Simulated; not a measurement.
# H4WO5: a spread of methods and bases

Aim: run H4WO5 under a spread of inputs, and see what each costs and gives.

Method: the settings change from run to run; program: unnamed code, Gaussian basis.

### Step 1. The geometry

An earlier PBE0-D4 in a triple-zeta def2 set relaxation fixed the geometry. W takes a core potential in def2 sets; no spin-orbit term is included.

SMILES `[O]=[W]([OH])([OH])([OH])[OH]`, 10 atoms, charge 0, spin multiplicity 1.

Atoms are counted from 1 here; the program's logs count them from 0.

Bond lengths: O1–W2 1.691 Å, W2–O3 1.886 Å, W2–O4 1.931 Å, W2–O5 1.924 Å, W2–O6 1.894 Å, O3–H7 0.959 Å, O4–H8 0.962 Å, O5–H9 0.961 Å, O6–H10 0.960 Å. Angles: O1–W2–O3 102.1°, O1–W2–O4 105.6°, O1–W2–O5 108.5°, O1–W2–O6 107.5°, O3–W2–O4 90.2°, O3–W2–O5 149.3°, O3–W2–O6 92.2°, O4–W2–O5 79.4°, O4–W2–O6 145.4°, O5–W2–O6 81.1°, W2–O3–H7 127.4°, W2–O4–H8 115.3°, W2–O5–H9 114.4°, W2–O6–H10 120.4°.

### Step 2. PBEsol/def2-SVPD

This run has atoms shaken by 0.15 Å, D4 dispersion.

File in.yaml:

```yaml
crystal:
  periodic: [false, false, false]
  atoms:
    - {symbol: O, position_ang: [0.371412, -0.516788, 1.781883]}
    - {symbol: W, position_ang: [0.129483, -0.160185, 0.336402]}
    - {symbol: O, position_ang: [1.335706, -1.434682, -0.384935]}
    - {symbol: O, position_ang: [-1.238539, -1.208693, -0.263929]}
    - {symbol: O, position_ang: [-1.016169, 1.246078, 0.273361]}
    - {symbol: O, position_ang: [1.077696, 1.519619, 0.268557]}
    - {symbol: H, position_ang: [1.553140, -1.435096, -1.111701]}
    - {symbol: H, position_ang: [-0.934473, -1.998641, -0.375337]}
    - {symbol: H, position_ang: [-1.927223, 0.782276, -0.163609]}
    - {symbol: H, position_ang: [0.846666, 2.099535, -0.132691]}
basis:
  gaussian: {orbitals: def2-SVPD}
hamiltonian: {xc: {name: PBEsol}, dispersion: d4}
output: {forces: true}
```

Run with:

```bash
$ dft run in.yaml --threads 4 --pin off --events-out ev --progress --plain --max-ram 11315MiB
```

Output:

```text
Functional definition: PBEsol
  name "PBEsol"
  cite "Perdew et al., Phys. Rev. Lett. 100, 136406 (2008) doi:10.1103/PhysRevLett.100.136406"
  cite "Perdew, Burke & Ernzerhof, Phys. Rev. Lett. 77, 3865 (1996) doi:10.1103/PhysRevLett.77.3865"
  parent pbesol
  exchange = pbesol_x
  correlation = pbesol_c
1497 factors; their error is unknown
mean field evaluation 1: about -12039.0927 eV, gradient 1.4e2 eV
mean field evaluation 2: about -11800.2982 eV, gradient 3.5e2 eV
mean field evaluation 4: about -12067.8320 eV, gradient 4.5e1 eV
mean field evaluation 8: about -12071.2565 eV, gradient 1.4e0 eV
mean field evaluation 16: about -12071.1837 eV, gradient 7.4e-4 eV
mean field -12071.18372847 eV, -443.6078198792 hartree, gradient 1.5e-5 eV, S^2 0.000000; 0 other end points of the search recorded, 0 dependent functions left out
the calculation of the forces begins
reference -12071.18378507 eV, -443.6078219592 hartree; 29, 29 occupied and 153, 153 virtual orbitals, 1497 factors
Total energy: -12071.26321311 eV, -443.6107408858 hartree
Atom 0 at     0.371412    -0.516788     1.781883 Å, force     2.358958    -4.486884    18.213700 eV/Å
Atom 1 at     0.129483    -0.160185     0.336402 Å, force     3.428375     5.418837   -14.649103 eV/Å
Atom 2 at     1.335706    -1.434682    -0.384935 Å, force    -5.845509    -0.054367    21.623385 eV/Å
Atom 3 at    -1.238539    -1.208693    -0.263929 Å, force    -6.107505     6.420762    -0.080493 eV/Å
Atom 4 at    -1.016169     1.246078     0.273361 Å, force    -8.705493     0.592477    -2.291721 eV/Å
Atom 5 at     1.077696     1.519619     0.268557 Å, force    11.351948   -21.965960    14.475500 eV/Å
Atom 6 at     1.553140    -1.435096    -1.111701 Å, force     7.146984    -0.510973   -22.962216 eV/Å
Atom 7 at    -0.934473    -1.998641    -0.375337 Å, force     2.575684    -8.895514    -1.292207 eV/Å
Atom 8 at    -1.927223     0.782276    -0.163609 Å, force     2.483798     1.958628     1.645085 eV/Å
Atom 9 at     0.846666     2.099535    -0.132691 Å, force    -8.687239    21.522994   -14.681930 eV/Å
Dipole moment:    -0.162422    -0.287645    -0.675081 e Å
```

Run time: 3.2 s. Hardware: 4 threads of Arm Neoverse V1, shared host.

Largest force 28.652 eV/Å, dipole 3.61 D.

### Step 3. wPBEh/def2-mTZVP

Options: density fitting with def2-universal-jkfit.

File in.yaml:

```yaml
crystal:
  periodic: [false, false, false]
  atoms:
    - {symbol: O, position_ang: [0.238625, -0.430470, 1.992514]}
    - {symbol: W, position_ang: [0.174385, -0.026281, 0.352221]}
    - {symbol: O, position_ang: [1.485085, -1.163796, -0.386909]}
    - {symbol: O, position_ang: [-1.219496, -1.130011, -0.401073]}
    - {symbol: O, position_ang: [-1.214091, 1.280814, 0.098381]}
    - {symbol: O, position_ang: [1.257542, 1.507157, 0.098993]}
    - {symbol: H, position_ang: [1.705755, -1.273032, -1.314151]}
    - {symbol: H, position_ang: [-1.116152, -2.075896, -0.259428]}
    - {symbol: H, position_ang: [-2.087886, 0.908950, -0.051407]}
    - {symbol: H, position_ang: [0.859233, 2.351464, -0.126141]}
basis:
  gaussian: {orbitals: def2-mTZVP, fitting: {mean_field: def2-universal-jkfit}}
hamiltonian: {xc: {name: wPBEh}}
output: {forces: true}
```

The command is unchanged.

Output:

```text
Functional definition: wPBEh
  name "wPBEh"
  cite "Heyd, Scuseria & Ernzerhof, J. Chem. Phys. 118, 8207 (2003) doi:10.1063/1.1564060"
  cite "Krukau, Vydrov, Izmaylov & Scuseria, J. Chem. Phys. 125, 224106 (2006) doi:10.1063/1.2404663"
  cite "Heyd & Scuseria, J. Chem. Phys. 120, 7274 (2004) doi:10.1063/1.1668634"
  cite "Ernzerhof & Perdew, J. Chem. Phys. 109, 3313 (1998) doi:10.1063/1.476928"
  cite "Perdew, Burke & Ernzerhof, Phys. Rev. Lett. 77, 3865 (1996) doi:10.1103/PhysRevLett.77.3865"
  parent pbe
  parameter a = 0.25
  parameter omega = 0.11/bohr
  exchange = wpbe_x - a*pbe_x_sr(omega) + a*exact_x_sr(omega)
  correlation = pbe_c
684 factors; integrals over basis functions are off by at most 8.8e-1 eV
684 factors; integrals over basis functions are off by at most 1.9e-7 eV
mean field evaluation 1: about -12098.8153 eV, gradient 1.3e2 eV
mean field evaluation 2: about -11901.0611 eV, gradient 3.3e2 eV
mean field evaluation 4: about -12121.4226 eV, gradient 4.3e1 eV
mean field evaluation 8: about -12124.5575 eV, gradient 6.6e-1 eV
mean field evaluation 16: about -12124.5500 eV, gradient 8.4e-5 eV
mean field -12124.54997545 eV, -445.5689932826 hartree, gradient 1.2e-5 eV, S^2 0.000000; 0 other end points of the search recorded, 0 dependent functions left out
the calculation of the forces begins
reference -12124.55001800 eV, -445.5689948463 hartree; 29, 29 occupied and 139, 139 virtual orbitals, 684 factors
Total energy: -12124.55001800 eV, -445.5689948463 hartree
Atom 0 at     0.238625    -0.430470     1.992514 Å, force     0.047549    -0.098701     0.393570 eV/Å
Atom 1 at     0.174385    -0.026281     0.352221 Å, force     0.042954    -0.102175    -0.062896 eV/Å
Atom 2 at     1.485085    -1.163796    -0.386909 Å, force     0.285011    -0.253051     0.138220 eV/Å
Atom 3 at    -1.219496    -1.130011    -0.401073 Å, force    -0.325228     0.008624    -0.196280 eV/Å
Atom 4 at    -1.214091     1.280814     0.098381 Å, force    -0.144553     0.338796    -0.024185 eV/Å
Atom 5 at     1.257542     1.507157     0.098993 Å, force     0.327206     0.190511     0.023589 eV/Å
Atom 6 at     1.705755    -1.273032    -1.314151 Å, force    -0.024272     0.020557    -0.218968 eV/Å
Atom 7 at    -1.116152    -2.075896    -0.259428 Å, force     0.040792    -0.164108     0.042309 eV/Å
Atom 8 at    -2.087886     0.908950    -0.051407 Å, force    -0.141694    -0.073391    -0.036124 eV/Å
Atom 9 at     0.859233     2.351464    -0.126141 Å, force    -0.107764     0.132938    -0.059235 eV/Å
Dipole moment:    -0.086564    -0.173795    -0.665515 e Å
```

Run time: 3.5 s. Hardware: 4 threads of Arm Neoverse V1, shared host.

Largest force 0.409 eV/Å, dipole 3.33 D.

### Step 4. B2GP-PLYP/def2-SVP

This run has unrestricted orbitals.

Edit in.yaml of step 3 so:

```diff
@@ -14,4 +14,4 @@
 basis:
-  gaussian: {orbitals: def2-mTZVP, fitting: {mean_field: def2-universal-jkfit}}
-hamiltonian: {xc: {name: wPBEh}}
-output: {forces: true}
+  gaussian: {orbitals: def2-SVP}
+magnetization: {spin_polarized: true, initial_magnetization: 0}
+hamiltonian: {xc: {name: B2GP-PLYP}}
```

The command is unchanged.

Output:

```text
Functional definition: B2GP-PLYP
  name "B2GP-PLYP"
  cite "Karton, Tarnopolsky, Lamère, Schatz & Martin, J. Phys. Chem. A 112, 12868 (2008) doi:10.1021/jp801805p"
  cite "Becke, Phys. Rev. A 38, 3098 (1988) doi:10.1103/PhysRevA.38.3098"
  cite "Lee, Yang & Parr, Phys. Rev. B 37, 785 (1988) doi:10.1103/PhysRevB.37.785"
  parameter a = 0.65
  parameter c = 0.36
  exchange = (1 - a)*b88_x + a*exact_x
  correlation = (1 - c)*lyp_c + c*(mp2_os + mp2_ss)
1167 factors; integrals over basis functions are off by at most 9.5e-4 eV
mean field evaluation 1: about -12074.5712 eV, gradient 6.8e1 eV
mean field evaluation 2: about -12074.7014 eV, gradient 6.8e1 eV
mean field evaluation 4: about -12089.5119 eV, gradient 2.2e1 eV
mean field evaluation 8: about -12091.2865 eV, gradient 2.4e-1 eV
mean field evaluation 16: about -12091.3239 eV, gradient 8.4e-4 eV
mean field -12091.32385909 eV, -444.3479560279 hartree, gradient 4.4e-6 eV, S^2 0.000000; 0 other end points of the search recorded, 0 dependent functions left out
5 core orbitals not correlated: weight in the atoms' cores, before any rotation towards them, 1.000 or more for the frozen orbitals, at most 0.000 for the correlated occupied ones
reference -12091.32400621 eV, -444.3479614345 hartree; 24, 24 occupied and 93, 93 virtual orbitals, 1167 factors
second order -42.72659870 eV of doubles, -0.00000000 eV of singles
Total energy: -12106.70558174 eV, -444.9132239093 hartree
```

Run time: 4.7 s. Hardware: 4 threads of Arm Neoverse V1, shared host.

⟨S²⟩ 0.000.

### Step 5. wB97/x2c-TZVPPall

This run has a grid of angular degree 11, the search for lower states set to off.

Edit in.yaml of step 4 so:

```diff
@@ -14,4 +14,5 @@
 basis:
-  gaussian: {orbitals: def2-SVP}
-magnetization: {spin_polarized: true, initial_magnetization: 0}
-hamiltonian: {xc: {name: B2GP-PLYP}}
+  gaussian: {orbitals: x2c-TZVPPall, final_grid: {core_spheres: 5, valence_spheres: 4, degree: 11}}
+hamiltonian: {xc: {name: wB97}}
+scf: {lower_state_search: off}
+output: {forces: true}
```

Launched as before.

Output:

```text
Functional definition: wB97
  name "wB97"
  cite "Chai & Head-Gordon, J. Chem. Phys. 128, 084106 (2008) doi:10.1063/1.2834918"
  cite "Becke, J. Chem. Phys. 107, 8554 (1997) doi:10.1063/1.475007"
  parameter omega = 0.4/bohr
  parameter cx1 = 1.13116
  parameter cx2 = -2.74915
  parameter cx3 = 12.0900
  parameter cx4 = -5.71642
  parameter css1 = -2.55352
  parameter css2 = 11.8926
  parameter css3 = -26.9452
  parameter css4 = 17.0927
  parameter cos1 = 3.99051
  parameter cos2 = -17.0066
  parameter cos3 = 1.07292
  parameter cos4 = 8.88211
  # The coefficients of nought are those of the uniform gas.
  exchange = spin_sum(e_x_unif_sr(omega)*poly(b97_u_x, 1, cx1, cx2, cx3, cx4)) + exact_x_lr(omega)
  correlation = spin_sum(e_c_pw_same_spin*poly(b97_u_same, 1, css1, css2, css3, css4))
      + integral(e_c_pw_opposite_spin*poly(b97_u_opposite, 1, cos1, cos2, cos3, cos4))
these checks for a lower state are left out or cut short: stability, starts, cluster_reference, orbital_swaps, neighbouring_geometries, increment
1782 factors; their error is unknown
406 factors; integrals over basis functions are off by at most 2.5e-4 eV
mean field evaluation 1: about -449692.2864 eV, gradient 1.2e2 eV
mean field evaluation 2: about -449629.4713 eV, gradient 2.6e2 eV
mean field evaluation 4: about -449714.2266 eV, gradient 1.4e1 eV
mean field evaluation 8: about -449714.5370 eV, gradient 2.0e0 eV
mean field evaluation 16: about -449714.5317 eV, gradient 4.7e-3 eV
mean field -449714.53168402 eV, -16526.7042119300 hartree, gradient 7.2e-6 eV, S^2 0.000000; 0 other end points of the search recorded, 0 dependent functions left out
the calculation of the forces begins
reference -449714.53166610 eV, -16526.7042112715 hartree; 59, 59 occupied and 249, 249 virtual orbitals, 1782 factors
Total energy: -449714.53166610 eV, -16526.7042112715 hartree
Relativity: scalar
Atom 0 at     0.238625    -0.430470     1.992514 Å, force     0.063515     0.108418    -0.824664 eV/Å
Atom 1 at     0.174385    -0.026281     0.352221 Å, force    -0.041353    -0.213660     0.995500 eV/Å
Atom 2 at     1.485085    -1.163796    -0.386909 Å, force    -0.108275     0.069197    -0.000177 eV/Å
Atom 3 at    -1.219496    -1.130011    -0.401073 Å, force     0.063784    -0.141520     0.011357 eV/Å
Atom 4 at    -1.214091     1.280814     0.098381 Å, force    -0.047473     0.014435    -0.071944 eV/Å
Atom 5 at     1.257542     1.507157     0.098993 Å, force     0.019643     0.030842    -0.169127 eV/Å
Atom 6 at     1.705755    -1.273032    -1.314151 Å, force     0.030668     0.041705     0.063824 eV/Å
Atom 7 at    -1.116152    -2.075896    -0.259428 Å, force    -0.017033     0.103824    -0.044014 eV/Å
Atom 8 at    -2.087886     0.908950    -0.051407 Å, force     0.033451     0.067412    -0.019851 eV/Å
Atom 9 at     0.859233     2.351464    -0.126141 Å, force     0.003071    -0.080654     0.059097 eV/Å
Dipole moment:    -0.097474    -0.180337    -0.670125 e Å
Checks for a lower state left out: stability, starts, cluster_reference, orbital_swaps, neighbouring_geometries, increment
```

Run time: 8 s. Hardware: 4 threads of Arm Neoverse V1, shared host; peak memory 0.89 GiB.

Largest force 1.019 eV/Å, dipole 3.37 D.

### Step 6. HF/def2-TZVPD

Edit in.yaml of step 5 so:

```diff
@@ -14,5 +14,3 @@
 basis:
-  gaussian: {orbitals: x2c-TZVPPall, final_grid: {core_spheres: 5, valence_spheres: 4, degree: 11}}
-hamiltonian: {xc: {name: wB97}}
-scf: {lower_state_search: off}
-output: {forces: true}
+  gaussian: {orbitals: def2-TZVPD}
+hamiltonian: {xc: {name: HF}}
```

Same command.

Output:

```text
Functional definition: HF
  name "HF"
  cite "Fock, Z. Phys. 61, 126 (1930) doi:10.1007/BF01340294"
  parent pbe
  exchange = exact_x
  correlation = 0
1793 factors; their error is unknown
mean field evaluation 1: about -12051.2147 eV, gradient 9.0e1 eV
mean field evaluation 2: about -12046.5386 eV, gradient 1.1e2 eV
mean field evaluation 4: about -12064.4649 eV, gradient 4.6e0 eV
mean field evaluation 8: about -12064.7360 eV, gradient 7.1e-1 eV
mean field -12064.73650360 eV, -443.3708887351 hartree, gradient 4.7e-5 eV, S^2 0.000000; 0 other end points of the search recorded, 0 dependent functions left out
reference -12064.73650360 eV, -443.3708887351 hartree; 29, 29 occupied and 250, 250 virtual orbitals, 1793 factors
Total energy: -12064.73650360 eV, -443.3708887351 hartree
```

Run time: 2.9 s. Hardware: 4 threads of Arm Neoverse V1, shared host; peak memory 0.64 GiB.

### Step 7. PBE-QIDH/x2c-TZVPPall

This run has multiplicity 3, atoms shaken by 0.03 Å.

File in.yaml:

```yaml
crystal:
  periodic: [false, false, false]
  atoms:
    - {symbol: O, position_ang: [0.224860, -0.346831, 2.010642]}
    - {symbol: W, position_ang: [0.149221, 0.012826, 0.318834]}
    - {symbol: O, position_ang: [1.466981, -1.162078, -0.441702]}
    - {symbol: O, position_ang: [-1.215009, -1.106507, -0.436980]}
    - {symbol: O, position_ang: [-1.246828, 1.281308, 0.143916]}
    - {symbol: O, position_ang: [1.274597, 1.514336, 0.157549]}
    - {symbol: H, position_ang: [1.712408, -1.290851, -1.306855]}
    - {symbol: H, position_ang: [-1.145055, -2.043904, -0.240887]}
    - {symbol: H, position_ang: [-2.118622, 0.925139, -0.116607]}
    - {symbol: H, position_ang: [0.855874, 2.344236, -0.157814]}
basis:
  gaussian: {orbitals: x2c-TZVPPall}
magnetization: {spin_polarized: true, initial_magnetization: 2}
hamiltonian: {xc: {name: PBE-QIDH}}
output: {forces: true}
```

The command is unchanged.

Output:

```text
Functional definition: PBE-QIDH
  name "PBE-QIDH"
  cite "Brémond, Sancho-García, Pérez-Jiménez & Adamo, J. Chem. Phys. 141, 031101 (2014) doi:10.1063/1.4890314"
  cite "Perdew, Burke & Ernzerhof, Phys. Rev. Lett. 77, 3865 (1996) doi:10.1103/PhysRevLett.77.3865"
  parameter a = 3^(-1/3)
  parameter c = 1/3
  exchange = (1 - a)*pbe_x + a*exact_x
  correlation = (1 - c)*pbe_c + c*(mp2_os + mp2_ss)
2163 factors; integrals over basis functions are off by at most 1.0e-3 eV
mean field evaluation 1: about -449564.5247 eV, gradient 5.8e1 eV
mean field evaluation 2: about -449564.5927 eV, gradient 5.8e1 eV
mean field evaluation 4: about -449574.4502 eV, gradient 1.5e1 eV
mean field evaluation 8: about -449575.5350 eV, gradient 2.3e0 eV
mean field evaluation 16: about -449575.8581 eV, gradient 1.7e-1 eV
mean field evaluation 32: about -449575.8596 eV, gradient 7.2e-3 eV
mean field evaluation 64: about -449575.8647 eV, gradient 1.7e-1 eV
mean field -449575.88606501 eV, -16521.6090794086 hartree, gradient 1.7e-6 eV, S^2 2.014654; 6 other end points of the search recorded, 0 dependent functions left out
28 core orbitals not correlated: weight in the atoms' cores, before any rotation towards them, 1.000 or more for the frozen orbitals, at most 0.000 for the correlated occupied ones
reference -449575.88608676 eV, -16521.6090802078 hartree; 32, 30 occupied and 248, 250 virtual orbitals, 2163 factors
second order -55.14726742 eV of doubles, -0.00000000 eV of singles
the calculation of the forces begins
Total energy: -449594.26850923 eV, -16522.2846217736 hartree
Relativity: scalar
Atom 0 at     0.224860    -0.346831     2.010642 Å, force     0.024904    -0.908300     4.526320 eV/Å
Atom 1 at     0.149221     0.012826     0.318834 Å, force    -0.547573     0.457331    -3.251828 eV/Å
Atom 2 at     1.466981    -1.162078    -0.441702 Å, force    -1.082719     0.824496     2.542486 eV/Å
Atom 3 at    -1.215009    -1.106507    -0.436980 Å, force    -0.476534    -0.622496     0.032074 eV/Å
Atom 4 at    -1.246828     1.281308     0.143916 Å, force    -0.664117     0.198022    -0.275511 eV/Å
Atom 5 at     1.274597     1.514336     0.157549 Å, force     0.328330     1.339719    -1.373627 eV/Å
Atom 6 at     1.712408    -1.290851    -1.306855 Å, force     0.961157    -0.488239    -2.604492 eV/Å
Atom 7 at    -1.145055    -2.043904    -0.240887 Å, force     0.232264     0.142229    -0.518620 eV/Å
Atom 8 at    -2.118622     0.925139    -0.116607 Å, force     0.814484     0.023502     0.233203 eV/Å
Atom 9 at     0.855874     2.344236    -0.157814 Å, force     0.409804    -0.966265     0.689995 eV/Å
Dipole moment:    -0.260287    -0.148530    -0.285095 e Å
```

Run time: 5 min. Hardware: 4 threads of Arm Neoverse V1, shared host; peak memory 2.4 GiB.

Largest force 4.617 eV/Å, dipole 1.99 D, ⟨S²⟩ 2.015.

### Step 8. RPBE/def2-TZVP

Set apart from the defaults: atoms shaken by 0.03 Å, D4 dispersion.

File in.yaml:

```yaml
crystal:
  periodic: [false, false, false]
  atoms:
    - {symbol: O, position_ang: [0.217794, -0.444297, 2.025787]}
    - {symbol: W, position_ang: [0.209398, -0.026895, 0.312867]}
    - {symbol: O, position_ang: [1.519219, -1.134813, -0.359802]}
    - {symbol: O, position_ang: [-1.219811, -1.189326, -0.454798]}
    - {symbol: O, position_ang: [-1.263674, 1.312889, 0.117814]}
    - {symbol: O, position_ang: [1.241279, 1.455910, 0.107987]}
    - {symbol: H, position_ang: [1.700926, -1.277971, -1.299714]}
    - {symbol: H, position_ang: [-1.127154, -2.078152, -0.279072]}
    - {symbol: H, position_ang: [-2.129838, 0.898103, -0.047698]}
    - {symbol: H, position_ang: [0.907825, 2.367317, -0.167339]}
basis:
  gaussian: {orbitals: def2-TZVP}
hamiltonian: {xc: {name: RPBE}, dispersion: d4}
output: {forces: true}
```

Launched as before.

Output:

```text
Functional definition: RPBE
  name "RPBE"
  cite "Hammer, Hansen & Nørskov, Phys. Rev. B 59, 7413 (1999) doi:10.1103/PhysRevB.59.7413"
  cite "Perdew, Burke & Ernzerhof, Phys. Rev. Lett. 77, 3865 (1996) doi:10.1103/PhysRevLett.77.3865"
  parameter kappa = 0.804
  parameter beta = 0.06672455060314922
  exchange = rpbe_x(kappa = kappa, mu = beta*pi^2/3)
  correlation = pbe_c(beta = beta)
1255 factors; their error is unknown
mean field evaluation 1: about -12105.6713 eV, gradient 1.4e2 eV
mean field evaluation 2: about -11763.4213 eV, gradient 3.9e2 eV
mean field evaluation 4: about -12127.1195 eV, gradient 7.9e1 eV
mean field evaluation 8: about -12137.8426 eV, gradient 4.2e0 eV
mean field evaluation 16: about -12137.8573 eV, gradient 2.6e-2 eV
mean field -12137.85733390 eV, -446.0580296856 hartree, gradient 2.6e-5 eV, S^2 0.000000; 0 other end points of the search recorded, 0 dependent functions left out
the calculation of the forces begins
reference -12137.85737545 eV, -446.0580312125 hartree; 29, 29 occupied and 190, 190 virtual orbitals, 1255 factors
Total energy: -12138.61863412 eV, -446.0860069525 hartree
Atom 0 at     0.217794    -0.444297     2.025787 Å, force     0.208725     0.466832    -2.048952 eV/Å
Atom 1 at     0.209398    -0.026895     0.312867 Å, force    -4.220796    -1.538180     3.476608 eV/Å
Atom 2 at     1.519219    -1.134813    -0.359802 Å, force     1.279592    -1.300180    -0.798516 eV/Å
Atom 3 at    -1.219811    -1.189326    -0.454798 Å, force     0.047077     4.143166    -0.669478 eV/Å
Atom 4 at    -1.263674     1.312889     0.117814 Å, force     0.534071    -0.526757    -0.214774 eV/Å
Atom 5 at     1.241279     1.455910     0.107987 Å, force     0.950381     3.947650    -0.840269 eV/Å
Atom 6 at     1.700926    -1.277971    -1.299714 Å, force     0.128432    -0.120990    -0.153408 eV/Å
Atom 7 at    -1.127154    -2.078152    -0.279072 Å, force     0.425599    -3.603405     0.746523 eV/Å
Atom 8 at    -2.129838     0.898103    -0.047698 Å, force     0.129970    -0.016540     0.019628 eV/Å
Atom 9 at     0.907825     2.367317    -0.167339 Å, force     0.516949    -1.451597     0.482640 eV/Å
Dipole moment:     0.152365    -0.061263    -0.768902 e Å
```

Wall time 3 s (4 threads of Arm Neoverse V1, shared host).

Largest force 5.680 eV/Å, dipole 3.78 D.

(Continued in part 2 of 2.)
